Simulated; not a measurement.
# InP: what a guessed cell relaxes into, part 2 of 4

The task: take a trial cell of InP to zero force and stress.

DFT PBE, scalar-relativistic, plane waves, PAW.

### 4 Coarse relaxation, continued

The end of the coarse run is the new start.

Input file input.yaml:

```yaml
crystal:
  lattice:
    - [3.9840851157, 0.0, 0.0]
    - [0.0, 3.4908008658, 0.0]
    - [0.0, 0.0, 23.8]
  atoms:
    - { symbol: In, position: [0.5, 0.3750790696, 0.2941176471] }
    - { symbol: P, position: [0.0, 0.8751209304, 0.2941176471] }
  periodic: [true, true, false]
basis:
  ecutwfc: 420
kpoints:
  mp_grid: { grid: [4, 6, 1] }
hamiltonian:
  xc: pbe
scf:
  occupations: { method: gaussian, width: 0.1 }
  lower_state_search: "off"
output:
  forces: true
  stress: true
  eigenvalues: true
relax:
  adjacent_minimum: "off"
  f_tol: 0.04
  max_steps: 70
  cell: { stress_2d_tol: 0.16 }
```

Run with:

```console
dft run input.yaml --threads 1 --pin off --max-ram 2560MiB --backend cpu --events-out ev --progress --plain --runs-dir out
```

What it wrote (excerpt; [...] marks lines left out):

```text
[...]
relax step   4: F+E_penalty+E_count = -6352.62406252 eV  Δ(F+E_penalty+E_count) = -1.559e-4 eV  max|allowed force component| = 4.130e-5 eV/Å  Δτ_max = 0.0000 Å  P = +0.021 N/m  Ω = 333.520 Å³  fix = [c, alpha, beta]  reactions: c +0.000 N/m  stress off target by 8.63e-2 N/m on what of the [...]
SCF converged after 5 iterations
Free energy (F): -6352.624063 eV
[...]
E sigma→0 (E₀):  -6352.619097 eV
[...]
  cell:  # Å, volume = 333.5197 Å³
    - [3.8759238524972437, -2.6621761522664604e-33, 1.0620328495260528e-96]
    - [-2.3325623191689965e-33, 3.6155080726024083, 3.098587325215316e-81]
    - [6.344337805212532e-96, 2.112591957411005e-80, 23.8]
  atoms:
    - { symbol: In, position: [0.5, 0.37510124207252643, 0.29411764710000005] }
    - { symbol: P, position: [8.552847072295026e-50, 0.875098757927474, 0.29411764710000005] }
```

Wall time 24 s (1 thread of Intel Xeon at 2.70GHz, shared host); peak memory 0.47 GiB.

(Continued in part 3 of 4.)
